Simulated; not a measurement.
# CHGaS (triplet): from a generated start to a stationary point

Where does this start of CHGaS (triplet) end when it is relaxed?

The runs use an electronic-structure code, Gaussian basis; UKS PBE0/def2-TZVP.

## (1) The system as given

4 atoms, charge 0, spin multiplicity 3.

Atoms are counted from 1 here; the program's logs count them from 0.

Bond lengths: C1–Ga2 1.958 Å, C1–H4 1.100 Å, Ga2–S3 2.155 Å. Angles: Ga2–C1–H4 113.9°, C1–Ga2–S3 170.7°.

The start was built by rule and, where that kept it together, relaxed with GFN2-xTB. Sticks and bond lists go by distance. No spin-orbit coupling is included. 

## (2) Relaxation

in.yaml

```yaml
crystal:
  periodic: [false, false, false]
  atoms:
    - {symbol: C, position_ang: [-1.395141, 0.195616, -0.000053]}
    - {symbol: Ga, position_ang: [0.499056, -0.300159, 0.004721]}
    - {symbol: S, position_ang: [2.467259, -1.176801, -0.003183]}
    - {symbol: H, position_ang: [-1.571174, 1.281343, -0.001485]}
basis:
  gaussian: {orbitals: def2-TZVP}
magnetization: {spin_polarized: true, initial_magnetization: 2}
hamiltonian: {xc: pbe0}
relax: {f_tol: 0.004, max_steps: 80}
```

Command:

```
dft run in.yaml --threads 1 --pin off --events-out ev --progress --plain --max-ram 2176MiB
```

Log:

```text
Functional definition: PBE0
  name "PBE0"
  cite "Adamo & Barone, J. Chem. Phys. 110, 6158 (1999) doi:10.1063/1.478522"
  cite "Perdew, Burke & Ernzerhof, Phys. Rev. Lett. 77, 3865 (1996) doi:10.1103/PhysRevLett.77.3865"
  parent pbe
  parameter a = 0.25
  parameter kappa = 0.804
  parameter beta = 0.06672455060314922
  exchange = (1 - a)*pbe_x(kappa = kappa, mu = beta*pi^2/3) + a*exact_x
  correlation = pbe_c(beta = beta)
908 factors; their error is unknown
mean field evaluation 1: about -64241.1494 eV, gradient 4.2e1 eV
mean field evaluation 2: about -64180.7092 eV, gradient 8.3e1 eV
mean field evaluation 4: about -64247.1719 eV, gradient 2.5e1 eV
mean field evaluation 8: about -64251.7538 eV, gradient 6.6e-1 eV
mean field evaluation 16: about -64251.9756 eV, gradient 6.1e-3 eV
mean field evaluation 32: about -64251.0113 eV, gradient 5.5e0 eV
mean field -64251.97557747 eV, -2361.2165509189 hartree, gradient 3.9e-5 eV, S^2 2.026093; 4 other end points of the search recorded, 0 dependent functions left out
the calculation of the forces begins
reference -64251.97560239 eV, -2361.2165518345 hartree; 28, 26 occupied and 94, 96 virtual orbitals, 908 factors
relax step   1: F+E_penalty+E_count = -64251.97557747 eV  Δ(F+E_penalty+E_count) = +0.000e0 eV  max|allowed force component| = 2.259e0 eV/Å  Δτ_max = 0.0000 Å  (72 SCF iters, accepted)
these checks for a lower state are left out or cut short: starts, cluster_reference, orbital_swaps, neighbouring_geometries, increment
908 factors; their error is unknown
mean field -64252.40639274 eV, -2361.2323830878 hartree, gradient 1.2e-5 eV, S^2 2.015600; 0 other end points of the search recorded, 0 dependent functions left out
the calculation of the forces begins
reference -64252.40641769 eV, -2361.2323840047 hartree; 28, 26 occupied and 94, 96 virtual orbitals, 908 factors
relax step   2: F+E_penalty+E_count = -64252.40639274 eV  Δ(F+E_penalty+E_count) = -4.308e-1 eV  max|allowed force component| = 1.573e0 eV/Å  Δτ_max = 0.1678 Å  (43 SCF iters, accepted)
these checks for a lower state are left out or cut short: starts, cluster_reference, orbital_swaps, neighbouring_geometries, increment
908 factors; their error is unknown
mean field -64252.50125949 eV, -2361.2358693768 hartree, gradient 1.3e-5 eV, S^2 2.016642; 0 other end points of the search recorded, 0 dependent functions left out
the calculation of the forces begins
reference -64252.50128413 eV, -2361.2358702823 hartree; 28, 26 occupied and 94, 96 virtual orbitals, 908 factors
relax step   3: F+E_penalty+E_count = -64252.50125949 eV  Δ(F+E_penalty+E_count) = -9.487e-2 eV  max|allowed force component| = 6.930e-1 eV/Å  Δτ_max = 0.0698 Å  (37 SCF iters, accepted)
these checks for a lower state are left out or cut short: starts, cluster_reference, orbital_swaps, neighbouring_geometries, increment
908 factors; their error is unknown
mean field -64252.52472212 eV, -2361.2367316125 hartree, gradient 2.6e-5 eV, S^2 2.017852; 0 other end points of the search recorded, 0 dependent functions left out
the calculation of the forces begins
reference -64252.52474654 eV, -2361.2367325097 hartree; 28, 26 occupied and 94, 96 virtual orbitals, 908 factors
relax step   4: F+E_penalty+E_count = -64252.52472212 eV  Δ(F+E_penalty+E_count) = -2.346e-2 eV  max|allowed force component| = 1.608e-1 eV/Å  Δτ_max = 0.0457 Å  (37 SCF iters, accepted)
these checks for a lower state are left out or cut short: starts, cluster_reference, orbital_swaps, neighbouring_geometries, increment
908 factors; their error is unknown
mean field evaluation 64: about -64252.5336 eV, gradient 1.4e-5 eV
mean field -64252.53362365 eV, -2361.2370587377 hartree, gradient 1.4e-5 eV, S^2 2.018389; 0 other end points of the search recorded, 0 dependent functions left out
the calculation of the forces begins
reference -64252.53364802 eV, -2361.2370596333 hartree; 28, 26 occupied and 94, 96 virtual orbitals, 908 factors
relax step   5: F+E_penalty+E_count = -64252.53362365 eV  Δ(F+E_penalty+E_count) = -8.902e-3 eV  max|allowed force component| = 5.189e-2 eV/Å  Δτ_max = 0.0591 Å  (36 SCF iters, accepted)
these checks for a lower state are left out or cut short: starts, cluster_reference, orbital_swaps, neighbouring_geometries, increment
908 factors; their error is unknown
mean field -64252.53586770 eV, -2361.2371412051 hartree, gradient 1.3e-5 eV, S^2 2.018935; 0 other end points of the search recorded, 0 dependent functions left out
the calculation of the forces begins
reference -64252.53589217 eV, -2361.2371421043 hartree; 28, 26 occupied and 94, 96 virtual orbitals, 908 factors
relax step   6: F+E_penalty+E_count = -64252.53586770 eV  Δ(F+E_penalty+E_count) = -2.244e-3 eV  max|allowed force component| = 2.315e-2 eV/Å  Δτ_max = 0.0570 Å  (36 SCF iters, accepted)
these checks for a lower state are left out or cut short: starts, cluster_reference, orbital_swaps, neighbouring_geometries, increment
908 factors; their error is unknown
mean field -64252.53592566 eV, -2361.2371433348 hartree, gradient 1.7e-5 eV, S^2 2.018907; 0 other end points of the search recorded, 0 dependent functions left out
the calculation of the forces begins
reference -64252.53595013 eV, -2361.2371442340 hartree; 28, 26 occupied and 94, 96 virtual orbitals, 908 factors
relax step   7: F+E_penalty+E_count = -64252.53592566 eV  Δ(F+E_penalty+E_count) = -5.795e-5 eV  max|allowed force component| = 2.300e-3 eV/Å  Δτ_max = 0.0034 Å  (37 SCF iters, accepted)
908 factors; their error is unknown
mean field evaluation 96: about -64252.5359 eV, gradient 2.6e-3 eV
mean field -64252.53592566 eV, -2361.2371433348 hartree, gradient 2.3e-5 eV, S^2 2.018907; 1 other end points of the search recorded, 0 dependent functions left out
the calculation of the forces begins
reference -64252.53595013 eV, -2361.2371442340 hartree; 28, 26 occupied and 94, 96 virtual orbitals, 908 factors
Total energy: -64252.53595013 eV, -2361.2371442340 hartree
Atom 0 at    -1.097474     0.418880     0.000899 Å, force     0.001670    -0.002299     0.000006 eV/Å
Atom 1 at     0.587587    -0.346190     0.000062 Å, force    -0.000526     0.001926    -0.000006 eV/Å
Atom 2 at     2.387811    -1.238453    -0.000496 Å, force    -0.000029    -0.000782     0.000003 eV/Å
Atom 3 at    -1.877924     1.165762    -0.000466 Å, force    -0.001115     0.001155    -0.000002 eV/Å
Dipole moment:    -0.726354     0.422351    -0.000053 e Å
```

It took 59 s on 1 thread of Intel Xeon Platinum 8175M at 2.50GHz, shared host; peak memory 0.33 GiB.

Relaxation path:

```tsv
step	energy from step 1 (eV)	largest force component (eV/Å)
1	0.0000	2.2586
2	-0.4308	1.5725
3	-0.5257	0.6930
4	-0.5491	0.1608
5	-0.5580	0.0519
6	-0.5603	0.0232
7	-0.5603	0.0023
```

Bonds that changed most:

```tsv
bond	before (Å)	after (Å)	change (Å)
Ga2–S3	2.155	2.009	-0.145
C1–Ga2	1.958	1.851	-0.107
C1–H4	1.100	1.080	-0.020
```

Mulliken charges at the end point, from the report:

```tsv
atom	value (e)
C1	-0.29
Ga2	0.34
S3	-0.25
H4	0.20
```

At the end: Bond lengths: C1–Ga2 1.851 Å, C1–H4 1.080 Å, Ga2–S3 2.009 Å. Angles: Ga2–C1–H4 160.7°, C1–Ga2–S3 178.1°.

## (3) What came out

```
                  quantity           value
                     steps               7
             energy gained        0.560 eV
shift from the start (rms)         0.258 Å
              total energy  -64252.5360 eV
             dipole moment          4.04 D
                      ⟨S²⟩           2.019
```

In words: The bonds of the start are those of the end. Ga2–S3 went from 2.155 to 2.009 Å. No vibrations were run, so this is a stationary point, not a proven minimum, and this spin need not be the ground state's.
